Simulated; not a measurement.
# MgPb2WO6: one candidate structure

Aim: relax MgPb2WO6 from this start, structure listed in a database for this formula (Fm-3m, No. 225), and see where it ends.

Method: DFT PBE, scalar-relativistic, plane waves, PAW.

## 1. Starting point

The structure is cubic, space group Fm-3m (No. 225). The conventional cell has a = 8.085 Å, b = 8.085 Å, c = 8.085 Å, α = 90.00°, β = 90.00°, γ = 90.00°. Mg (site symmetry m-3m) is surrounded by 6 O at 2.09 Å. Around Pb (site symmetry -43m) lie 12 O at 2.86 Å. W (site symmetry m-3m) is surrounded by 6 O at 1.95 Å. O (site symmetry 4mm) is surrounded by 1 W at 1.95 Å and 1 Mg at 2.09 Å and 4 Pb at 2.86 Å.

Structure file:

```cif
data_structure
_symmetry_space_group_name_H-M 'P 1'
_symmetry_Int_Tables_number 1
_cell_length_a 5.7171
_cell_length_b 5.7171
_cell_length_c 5.7171
_cell_angle_alpha 60.000
_cell_angle_beta 60.000
_cell_angle_gamma 60.000
_cell_volume 132.13
loop_
_atom_site_label
_atom_site_type_symbol
_atom_site_fract_x
_atom_site_fract_y
_atom_site_fract_z
_atom_site_occupancy
Mg1 Mg 0.50000 0.50000 0.50000 1
Pb1 Pb 0.75000 0.75000 0.75000 1
Pb2 Pb 0.25000 0.25000 0.25000 1
W1 W 0.00000 0.00000 0.00000 1
O1 O 0.75831 0.24169 0.75831 1
O2 O 0.24169 0.24169 0.75831 1
O3 O 0.75831 0.75831 0.24169 1
O4 O 0.75831 0.24169 0.24169 1
O5 O 0.24169 0.75831 0.24169 1
O6 O 0.24169 0.75831 0.75831 1
```

## 2. Probe: one point at the start

Contents of input.yaml:

```yaml
crystal:
  lattice:
    - [0.0, 4.042574, 4.042574]
    - [4.042574, 0.0, 4.042574]
    - [4.042574, 4.042574, 0.0]
  atoms:
    - { symbol: Mg, position: [0.5, 0.5, 0.5] }
    - { symbol: Pb, position: [0.75, 0.75, 0.75] }
    - { symbol: Pb, position: [0.25, 0.25, 0.25] }
    - { symbol: W, position: [0.0, 0.0, 0.0] }
    - { symbol: O, position: [0.758311, 0.241689, 0.758311] }
    - { symbol: O, position: [0.241689, 0.241689, 0.758311] }
    - { symbol: O, position: [0.758311, 0.758311, 0.241689] }
    - { symbol: O, position: [0.758311, 0.241689, 0.241689] }
    - { symbol: O, position: [0.241689, 0.758311, 0.241689] }
    - { symbol: O, position: [0.241689, 0.758311, 0.758311] }
basis:
  ecutwfc: 420
kpoints:
  mp_grid: { grid: [4, 4, 4] }
hamiltonian:
  xc: pbe
scf:
  occupations: { method: gaussian, width: 0.1 }
  lower_state_search: "off"
output:
  forces: true
  stress: true
  eigenvalues: true
```

Run with:

```bash
dft run input.yaml --threads 1 --pin off --max-ram 2560MiB --backend cpu --events-out ev --progress --plain --runs-dir out
```

The log of the run (excerpt; [...] marks lines left out):

```text
[...]
SCF converged after 6 iterations
Free energy (F): -39530.096377 eV
[...]
E sigma→0 (E₀):  -39530.096377 eV
Fermi energy:    10.731159 eV
[...]
--- Forces (eV/Å), atoms counted from 1 ---
  atom   1  Mg     0.00000000    -0.00000000     0.00000000
  atom   2  Pb    -0.00000000    -0.00000000     0.00000000
  atom   3  Pb     0.00000000    -0.00000000    -0.00000000
  atom   4  W     -0.00000000     0.00000000    -0.00000000
  atom   5  O     -0.00000000     0.53032953     0.00000000
  atom   6  O     -0.00000000    -0.00000000    -0.53032953
  atom   7  O     -0.00000000    -0.00000000     0.53032953
  atom   8  O     -0.53032953    -0.00000000    -0.00000000
[...]
--- Stress (GPa, compression-positive) ---
       -3.090780       0.000000       0.000000
        0.000000      -3.090780      -0.000000
        0.000000      -0.000000      -3.090780
  P = ⅓ Tr σ = -3.0908 GPa (-30.908 kbar)
--- Band table (eV; the first three rows and the last of 8) ---
[...]
```

It took 3.6 s on 1 thread of Arm Neoverse V1, shared host; peak memory 0.41 GiB.

Read-out: pressure -3.1 GPa, largest force 0.53 eV/Å, gap on this mesh 2.46 eV. Stress or forces are large, so a loose relaxation on a coarse mesh comes first.

## 3. Rough relaxation on the coarse mesh

input.yaml: that of step 2 with these lines changed.

```diff
@@ -29 +29,6 @@
   eigenvalues: true
+relax:
+  adjacent_minimum: "off"
+  f_tol: 0.04
+  max_steps: 70
+  cell: { stress_tol: 0.4 }
```

Run with:

```bash
dft run input.yaml --threads 1 --pin off --max-ram 2560MiB --backend cpu --events-out ev --progress --plain --runs-dir out
```

The log of the run:

```text
Warning: RAYON_NUM_THREADS=1 ignored (pool sized by the plan → 1); use --threads N
Engine: dft, aarch64-unknown-linux-gnu
Pseudopotentials: kind: paw
Pseudopotential: Mg, paw, valence charge 10, recommended cutoff 420 eV (normal), Mg.paw
Pseudopotential: Pb, paw, valence charge 14, recommended cutoff 420 eV (normal), Pb.paw
Pseudopotential: W, paw, valence charge 14, recommended cutoff 420 eV (normal), W.paw
Pseudopotential: O, paw, valence charge 6, recommended cutoff 420 eV (normal), O.paw
Functional definition: PBE
  parameter kappa = 0.804
  parameter beta = 0.06672455060314922
  exchange = pbe_x(kappa = kappa, mu = beta*pi^2/3)
  correlation = pbe_c(beta = beta)
Crystal: 10 atoms, lattice volume = 132.131 Å³
Basis set: ecut = 420 eV, 2637 PW (Γ), exchange–correlation on 80×80×80 points (8 copies of the dense FFT grid, shifted against one another)
Bands: 54, of which v1, the nominal top of the filled ones, is band 44 counted from 1 (43 counted from 0)
Symmetry: 48 space group operations
Space group: Fm-3m (ITA 225), of the structure as read, at distance tolerance 5.1e-5 Å
k-points: 8 of 64
Non-local potential: Mg, projectors of the file, l = 0: 3, l = 1: 2, l = 2: 1
Non-local potential: Pb, projectors of the file, l = 0: 2, l = 1: 2, l = 2: 2, l = 3: 2
Non-local potential: W, projectors of the file, l = 0: 3, l = 1: 2, l = 2: 2, l = 3: 1
Non-local potential: O, projectors of the file, l = 0: 2, l = 1: 2, l = 2: 1
PAW form: soft (Blöchl's): semilocal exchange-correlation on the pseudo side does not see the compensation charge
PAW one-centre angular grid: Mg, 110 points (default); XC on 64 Gauss nodes
PAW one-centre angular grid: Pb, 590 points (default); XC on 64 Gauss nodes
PAW one-centre angular grid: W, 590 points (default); XC on 64 Gauss nodes
PAW one-centre angular grid: O, 110 points (default); XC on 64 Gauss nodes
Initial density: superposition of atomic densities (neutral atoms: chi_scale 0, normalization atom), corrected by the library's trained network
Initial wavefunctions: pseudopotential atomic-orbital guess
Functional: x = pbe(κ = 0.804, μ = 0.2195149727645171), c = pbe(β = 0.06672455060314922)
SCF iter   1: F=—  HF=-39530.094150 eV  |F-HF|=—  |Δ(HF+E_count)|=         —  Δρ=1.89e-3  dr2=3.60e-3  ethr=1.77e-3  ⟨swp⟩=7.8  Hψ=1722  notcnv=0
preconditioner: auto → Resta (q_TF=auto, 2.550 Å⁻¹)  ε∞=5.1  [insulator: Δε(μ)=2.483 eV  Ē_g=13.595 eV  σ=0.100 eV  W_gap=1.00  n_scr=26 (ndim 8)  ℏωp=27.4 eV  f_vac=0.000  D(μ)=0.00/eV (n_scr^D=0)  ε∞_Penn≈5.1]
SCF iter   2: F=—  HF=-39530.096143 eV  |F-HF|=—  |Δ(HF+E_count)|=   1.99e-3  Δρ=8.11e-4  dr2=6.69e-4  ethr=4.09e-6  ⟨swp⟩=3.1  Hψ=862  notcnv=0
SCF iter   3: F=—  HF=-39530.096323 eV  |F-HF|=—  |Δ(HF+E_count)|=   1.80e-4  Δρ=1.63e-4  dr2=3.66e-5  ethr=7.60e-7  ⟨swp⟩=2.1  Hψ=575  notcnv=0
SCF iter   4: F=—  HF=-39530.096376 eV  |F-HF|=—  |Δ(HF+E_count)|=   5.34e-5  Δρ=3.34e-5  dr2=2.17e-6  ethr=4.16e-8  ⟨swp⟩=2.2  Hψ=686  notcnv=0
SCF iter   5: F=—  HF=-39530.096377 eV  |F-HF|=—  |Δ(HF+E_count)|=   9.76e-8  Δρ=1.13e-5  dr2=1.85e-7  ethr=2.47e-9  ⟨swp⟩=2.0  Hψ=567  notcnv=0
SCF iter   6: F=-39530.096377 eV  HF=-39530.096377 eV  |F-HF|=5.69e-9  |Δ(HF+E_count)|=   2.93e-8  Δρ=2.81e-6  dr2=1.14e-8  ethr=1.14e-10  ⟨swp⟩=8.8  Hψ=1797  notcnv=0
SCF 1 converged in 6 iterations: F = -39530.096377 eV  dr2 = 1.14e-8
relax step   1: F+E_penalty+E_count = -39530.09637652 eV  Δ(F+E_penalty+E_count) = +0.000e0 eV  max|allowed force component| = 5.303e-1 eV/Å  Δτ_max = 0.0000 Å  P = -3.091 GPa  Ω = 132.131 Å³  (6 SCF iters, dr2 threshold 1.00e-7 eV, accepted)
Crystal: 10 atoms, lattice volume = 129.809 Å³
Initial density: handed on by an earlier stage of this run
Initial wavefunctions: those handed on with the density
iter 1 solved again at ethr=1.50e-5 eV; its pass at ethr=3.10e-3 eV (dr2=1.32e-2 eV) is discarded
SCF iter   1: F=—  HF=-39530.138328 eV  |F-HF|=—  |Δ(HF+E_count)|=         —  Δρ=3.62e-3  dr2=1.35e-2  ethr=1.50e-5  ⟨swp⟩=1.2  Hψ=2052  notcnv=0
preconditioner: auto → Resta (q_TF=auto, 2.557 Å⁻¹)  ε∞=5.0  [insulator: Δε(μ)=2.539 eV  Ē_g=13.760 eV  σ=0.100 eV  W_gap=1.00  n_scr=26 (ndim 8)  ℏωp=27.7 eV  f_vac=0.000  D(μ)=0.00/eV (n_scr^D=0)  ε∞_Penn≈5.0]
SCF iter   2: F=—  HF=-39530.135286 eV  |F-HF|=—  |Δ(HF+E_count)|=   3.04e-3  Δρ=1.33e-3  dr2=2.14e-3  ethr=1.50e-5  ⟨swp⟩=2.0  Hψ=567  notcnv=0
SCF iter   3: F=—  HF=-39530.134844 eV  |F-HF|=—  |Δ(HF+E_count)|=   4.42e-4  Δρ=3.22e-4  dr2=1.36e-4  ethr=2.43e-6  ⟨swp⟩=2.0  Hψ=720  notcnv=0
SCF iter   4: F=—  HF=-39530.134844 eV  |F-HF|=—  |Δ(HF+E_count)|=   2.69e-7  Δρ=4.33e-5  dr2=4.48e-6  ethr=1.55e-7  ⟨swp⟩=2.2  Hψ=623  notcnv=0
iter 5 did not close the SCF: its close was put off for the readings that it lacked (scf_convergence_deferred on its scf_iter line)
SCF iter   5: F=-39530.134844 eV  HF=-39530.134844 eV  |F-HF|=3.80e-8  |Δ(HF+E_count)|=   2.53e-7  Δρ=1.13e-5  dr2=2.08e-7  ethr=5.09e-9  ⟨swp⟩=2.0  Hψ=756  notcnv=0
SCF iter   6: F=-39530.134844 eV  HF=-39530.134844 eV  |F-HF|=4.63e-9  |Δ(HF+E_count)|=   1.12e-8  Δρ=2.99e-6  dr2=8.62e-9  ethr=2.36e-10  ⟨swp⟩=4.5  Hψ=1764  notcnv=0
SCF 2 converged in 6 iterations: F = -39530.134844 eV  dr2 = 8.62e-9
relax step   2: F+E_penalty+E_count = -39530.13484418 eV  Δ(F+E_penalty+E_count) = -3.847e-2 eV  max|allowed force component| = 9.247e-2 eV/Å  Δτ_max = 0.0105 Å  P = +0.907 GPa  Ω = 129.809 Å³  energy of the carried Pulay correction = +7.982e-3 eV  (6 SCF iters, dr2 threshold 1.00e-6 eV, accepted)
Crystal: 10 atoms, lattice volume = 130.380 Å³
iter 1 solved again at ethr=8.37e-7 eV; its pass at ethr=3.10e-3 eV (dr2=7.36e-4 eV) is discarded
SCF iter   1: F=—  HF=-39530.134921 eV  |F-HF|=—  |Δ(HF+E_count)|=         —  Δρ=7.80e-4  dr2=6.45e-4  ethr=8.37e-7  ⟨swp⟩=2.4  Hψ=1912  notcnv=0
preconditioner: auto → Resta (q_TF=auto, 2.555 Å⁻¹)  ε∞=5.0  [insulator: Δε(μ)=2.517 eV  Ē_g=13.716 eV  σ=0.100 eV  W_gap=1.00  n_scr=26 (ndim 8)  ℏωp=27.6 eV  f_vac=0.000  D(μ)=0.00/eV (n_scr^D=0)  ε∞_Penn≈5.0]
SCF iter   2: F=—  HF=-39530.134810 eV  |F-HF|=—  |Δ(HF+E_count)|=   1.10e-4  Δρ=2.98e-4  dr2=1.12e-4  ethr=7.33e-7  ⟨swp⟩=2.0  Hψ=553  notcnv=0
SCF iter   3: F=—  HF=-39530.134787 eV  |F-HF|=—  |Δ(HF+E_count)|=   2.40e-5  Δρ=7.05e-5  dr2=8.23e-6  ethr=1.27e-7  ⟨swp⟩=2.0  Hψ=558  notcnv=0
iter 4 did not close the SCF: its close was put off for the readings that it lacked (scf_convergence_deferred on its scf_iter line)
SCF iter   4: F=-39530.134785 eV  HF=-39530.134785 eV  |F-HF|=8.04e-8  |Δ(HF+E_count)|=   1.33e-6  Δρ=1.14e-5  dr2=2.52e-7  ethr=9.35e-9  ⟨swp⟩=2.1  Hψ=626  notcnv=0
iter 5 did not close the SCF: its close was put off for the readings that it lacked (scf_convergence_deferred on its scf_iter line)
SCF iter   5: F=-39530.134785 eV  HF=-39530.134785 eV  |F-HF|=1.45e-8  |Δ(HF+E_count)|=   3.28e-8  Δρ=3.70e-6  dr2=2.06e-8  ethr=2.86e-10  ⟨swp⟩=2.0  Hψ=737  notcnv=0
SCF iter   6: F=-39530.134785 eV  HF=-39530.134785 eV  |F-HF|=2.04e-10  |Δ(HF+E_count)|=   6.53e-9  Δρ=9.43e-7  dr2=8.94e-10  ethr=2.34e-11  ⟨swp⟩=2.1  Hψ=1295  notcnv=0
SCF 3 converged in 6 iterations: F = -39530.134785 eV  dr2 = 8.94e-10
relax step   3: F+E_penalty+E_count = -39530.13478515 eV  Δ(F+E_penalty+E_count) = +5.903e-5 eV  max|allowed force component| = 1.482e-2 eV/Å  Δτ_max = 0.0012 Å  P = +0.017 GPa  Ω = 130.380 Å³  energy of the carried Pulay correction = +6.006e-3 eV  (6 SCF iters, dr2 threshold 1.00e-6 eV, accepted)
Initial wavefunctions: pseudopotential atomic-orbital guess (no wavefunctions were taken with the density)
iter 1 solved again at ethr=5.70e-8 eV; its pass at ethr=3.10e-3 eV (dr2=5.02e-5 eV) is discarded
SCF iter   1: F=—  HF=-39530.128562 eV  |F-HF|=—  |Δ(HF+E_count)|=         —  Δρ=1.14e-4  dr2=2.55e-6  ethr=5.70e-8  ⟨swp⟩=4.0  Hψ=3069  notcnv=0
preconditioner: auto → Resta (q_TF=auto, 2.555 Å⁻¹)  ε∞=5.0  [insulator: Δε(μ)=2.521 eV  Ē_g=13.718 eV  σ=0.100 eV  W_gap=1.00  n_scr=26 (ndim 8)  ℏωp=27.6 eV  f_vac=0.000  D(μ)=0.00/eV (n_scr^D=0)  ε∞_Penn≈5.0]
SCF iter   2: F=—  HF=-39530.128590 eV  |F-HF|=—  |Δ(HF+E_count)|=   2.85e-5  Δρ=5.47e-5  dr2=4.79e-7  ethr=2.90e-9  ⟨swp⟩=2.0  Hψ=768  notcnv=0
SCF iter   3: F=—  HF=-39530.128592 eV  |F-HF|=—  |Δ(HF+E_count)|=   1.21e-6  Δρ=9.36e-6  dr2=2.47e-8  ethr=5.44e-10  ⟨swp⟩=2.0  Hψ=720  notcnv=0
iter 4 did not close the SCF: its close was put off for the readings that it lacked (scf_convergence_deferred on its scf_iter line)
SCF iter   4: F=-39530.128592 eV  HF=-39530.128592 eV  |F-HF|=1.67e-10  |Δ(HF+E_count)|=   3.78e-8  Δρ=5.53e-7  dr2=1.85e-10  ethr=2.81e-11  ⟨swp⟩=2.0  Hψ=768  notcnv=0
iter 5 did not close the SCF: its close was put off for the readings that it lacked (scf_convergence_deferred on its scf_iter line)
SCF iter   5: F=-39530.128592 eV  HF=-39530.128592 eV  |F-HF|=1.46e-11  |Δ(HF+E_count)|=  8.73e-11  Δρ=1.62e-7  dr2=3.15e-11  ethr=1.00e-12  ⟨swp⟩=2.0  Hψ=464  notcnv=0
SCF iter   6: F=-39530.128592 eV  HF=-39530.128592 eV  |F-HF|=0.00e0  |Δ(HF+E_count)|=  2.18e-11  Δρ=3.13e-8  dr2=1.75e-12  ethr=1.00e-12  ⟨swp⟩=2.2  Hψ=1120  notcnv=0
SCF 4 converged in 6 iterations: F = -39530.128592 eV  dr2 = 1.75e-12
relax step   4: F+E_penalty+E_count = -39530.12859172 eV  Δ(F+E_penalty+E_count) = +6.193e-3 eV  max|allowed force component| = 1.465e-2 eV/Å  Δτ_max = 0.0000 Å  P = -0.059 GPa  Ω = 130.380 Å³  stress off target by 5.93e-2 GPa  SCF on the basis re-selected at this cell (its energy is not comparable with the rows above)  (6 SCF iters)
basis re-selected at this cell: Δ(F+E_penalty+E_count) = +6.193e-3 eV, ΔP = -0.076 GPa vs the last step (what re-selecting the basis moved, of the pressure what is left beyond the Pulay correction that the steps carried, after the strain that the cell walked since its last selection, with what the two solves' SCF thresholds leave and, on support functions, any second-order correction that the steps lacked; it is no measure of the basis error at this ecutwfc). This SCF's stress stands 5.93e-2 GPa from its target on what of the cell is left free (relax.cell.stress_tol is 4.00e-1 GPa) and its largest allowed force component is 1.46e-2 eV/Å (relax.f_tol is 4.00e-2 eV/Å): within both
SCF converged after 6 iterations
Free energy (F): -39530.128592 eV
Harris-Foulkes:  -39530.128592 eV  (|F-HF|=0.00e0)
Internal energy: -39530.128592 eV  (E = F + TS)
E sigma→0 (E₀):  -39530.128592 eV
Fermi energy:    10.986129 eV
--- Per-component energies (eV) ---
  E_band       = -530.304612
  E_kinetic    = 2145.873066
  E_local      = -6028.781508  (includes V_loc(G=0)·N_el)
  E_nonlocal   = 1079.710862
  E_hartree    = 2200.360643
  E_xc         = -1182.789837
  E_vxc        = -1108.552589  (∫ρ·V_xc dr)
  E_paw        = -30603.934610  (= ΣΔE_a)
  E_vpaw       = -1019.290142  (= ΣTr[D̂ρ^β])
  E_aug_tail   = 0.014432  (compensation charges beyond the density's cutoff)
  E_ewald      = -7140.581640
  E_smearing   = -0.000000  (= −TS)
  E_closure    = -0.000000  (closes the sum)
  Σ components = -39530.128592   (vs F -39530.128592, Δ=0.00e0)
--- Forces (eV/Å), atoms counted from 1 ---
  atom   1  Mg     0.00000000     0.00000000    -0.00000000
  atom   2  Pb     0.00000000     0.00000000     0.00000000
  atom   3  Pb    -0.00000000    -0.00000000    -0.00000000
  atom   4  W     -0.00000000     0.00000000    -0.00000000
  atom   5  O     -0.00000000     0.01464802    -0.00000000
  atom   6  O      0.00000000     0.00000000    -0.01464802
  atom   7  O     -0.00000000    -0.00000000     0.01464802
  atom   8  O     -0.01464802     0.00000000     0.00000000
  atom   9  O      0.00000000    -0.01464802     0.00000000
  atom  10  O      0.01464802    -0.00000000    -0.00000000
  max |Σ_I F_I| component: 3.87e-17 eV/Å
--- Stress (GPa, compression-positive) ---
       -0.059327       0.000000       0.000000
        0.000000      -0.059327      -0.000000
        0.000000      -0.000000      -0.059327
  P = ⅓ Tr σ = -0.0593 GPa (-0.593 kbar)
--- Band table (eV; the first three rows and the last of 8) ---
  k-point 0: bands = ["-64.7412", "-62.8755", "-29.6366", "-29.6366", "-29.6366", "-28.9761", "-28.9761", "-28.9761", "-8.0625", "-7.0302", "-7.0302", "-6.7550", "-6.7550", "-6.7550", "-5.8463", "-5.8463", "-5.8463", "-5.8120", "-5.8120", "-5.7432", "-5.7432", "-5.4549", "-5.4549", "-5.4549", "3.6064", "4.0744", "4.4965", "4.4965", "4.4965", "4.6327", "5.6909", "5.6909", "6.1811", "6.1811", "6.1811", "8.5444", "8.5444", "8.5444", "8.8746", "8.8746", "8.8746", "9.6252", "9.6252", "9.6252", "12.2465", "12.2465", "12.2465", "16.3263", "16.3263", "16.3263", "16.9089", "16.9089", "16.9089", "18.6505"]
  k-point 1: bands = ["-64.7412", "-62.8755", "-29.6366", "-29.6366", "-29.6366", "-28.9762", "-28.9761", "-28.9761", "-7.9043", "-7.0695", "-7.0695", "-6.8252", "-6.6211", "-6.6211", "-5.8601", "-5.8601", "-5.8506", "-5.8312", "-5.8312", "-5.7608", "-5.7608", "-5.6031", "-5.5311", "-5.5311", "2.9502", "3.2348", "4.7701", "4.7701", "4.9314", "5.3604", "5.3604", "6.1920", "6.6982", "6.6982", "6.7098", "8.1454", "8.1454", "8.6510", "8.6721", "8.8687", "8.8687", "9.3854", "9.3854", "9.4706", "12.4681", "12.6260", "12.6260", "15.1600", "15.4285", "16.0216", "16.0216", "16.1782", "16.1782", "18.4522"]
  k-point 2: bands = ["-64.7412", "-62.8755", "-29.6366", "-29.6366", "-29.6366", "-28.9763", "-28.9761", "-28.9761", "-7.6923", "-7.0884", "-7.0884", "-6.9472", "-6.4902", "-6.4902", "-5.8752", "-5.8752", "-5.8726", "-5.8726", "-5.8065", "-5.8014", "-5.7572", "-5.7572", "-5.6220", "-5.6220", "2.5320", "2.9012", "4.8924", "4.8924", "5.5655", "5.5655", "5.6877", "6.2433", "6.6498", "6.6498", "7.4411", "8.0834", "8.0834", "8.8910", "8.9419", "8.9419", "8.9555", "8.9555", "9.0877", "9.2250", "12.6115", "12.9769", "12.9769", "13.6809", "14.3684", "15.7070", "15.7070", "15.7253", "15.7253", "18.2701"]
  k-point 7: bands = ["-64.7412", "-62.8755", "-29.6366", "-29.6366", "-29.6366", "-28.9761", "-28.9761", "-28.9761", "-7.5918", "-7.3296", "-6.9949", "-6.5717", "-6.5717", "-6.4204", "-5.8990", "-5.8990", "-5.8786", "-5.8786", "-5.8634", "-5.8587", "-5.7486", "-5.7486", "-5.7481", "-5.7291", "2.4605", "2.4605", "4.4939", "5.2158", "5.8741", "6.0104", "6.2730", "6.2730", "7.1352", "7.3422", "7.3422", "7.8208", "8.1635", "8.2685", "8.2685", "8.2687", "9.1085", "9.1085", "9.2349", "9.2349", "13.3471", "13.3471", "13.5281", "13.6756", "13.7749", "15.0748", "15.1547", "15.1547", "15.3673", "17.2858"]
--- Relaxed structure (3 steps of the walk, 3 accepted, 1 SCFs on fresh bases) ---
  F+E_penalty+E_count = -39530.12859172 eV   max|allowed force component| = 1.465e-2 eV/Å   (the final SCF, on the basis selected at the relaxed cell)
  cell:  # Å, volume = 130.3798 Å³
    - [-3.025377144531758e-35, 4.024637598138206, 4.024637598138206]
    - [4.024637598138206, 5.732293537007537e-35, 4.024637598138206]
    - [4.024637598138206, 4.024637598138206, 3.34383789658773e-35]
  atoms:
    - { symbol: Mg, position: [0.5, 0.5, 0.5] }
    - { symbol: Pb, position: [0.7499999999999999, 0.7499999999999999, 0.7499999999999999] }
    - { symbol: Pb, position: [0.25, 0.25, 0.25] }
    - { symbol: W, position: [-7.241291973160811e-20, -2.950155989065525e-20, 2.95015598906551e-20] }
    - { symbol: O, position: [0.7594565249116576, 0.2405434750883424, 0.7594565249116576] }
    - { symbol: O, position: [0.2405434750883421, 0.2405434750883421, 0.7594565249116579] }
    - { symbol: O, position: [0.7594565249116576, 0.7594565249116576, 0.2405434750883424] }
    - { symbol: O, position: [0.7594565249116579, 0.24054347508834206, 0.24054347508834206] }
    - { symbol: O, position: [0.24054347508834206, 0.7594565249116579, 0.24054347508834206] }
    - { symbol: O, position: [0.2405434750883424, 0.7594565249116576, 0.7594565249116576] }
```

Wall time 17 s (1 thread of Arm Neoverse V1, shared host); peak memory 0.43 GiB.

Relaxation path:

```
step  E - E(step 1) (eV/cell)  largest force component (eV/Å)  pressure (GPa)  volume (Å³)
   1                   0.0000                          0.5303           -3.09       132.13
   2                  -0.0385                          0.0925            0.91       129.81
   3                  -0.0384                          0.0148            0.02       130.38
   4                  -0.0322                          0.0146           -0.06       130.38
```

Step 1 is the start. Step 4 repeats the geometry before it on a plane-wave basis chosen anew for that cell, so its energy need not be comparable with the rows above.

Lengths and angles in the start's conventional setting:

|  | before | after | change |
| --- | --- | --- | --- |
| a (Å) | 8.085 | 8.049 | -0.4 % |
| b (Å) | 8.085 | 8.049 | -0.4 % |
| c (Å) | 8.085 | 8.049 | -0.4 % |
| volume (Å³/atom) | 13.21 | 13.04 | -1.3 % |
| shortest distance (Å) | 1.954 | 1.936 | -0.9 % |
| space group (0.01 Å) | Fm-3m | Fm-3m | same |

Forces and stress were held to the start's 48 operations: a distortion of lower symmetry was not tested.

[end of part 1 of 2]
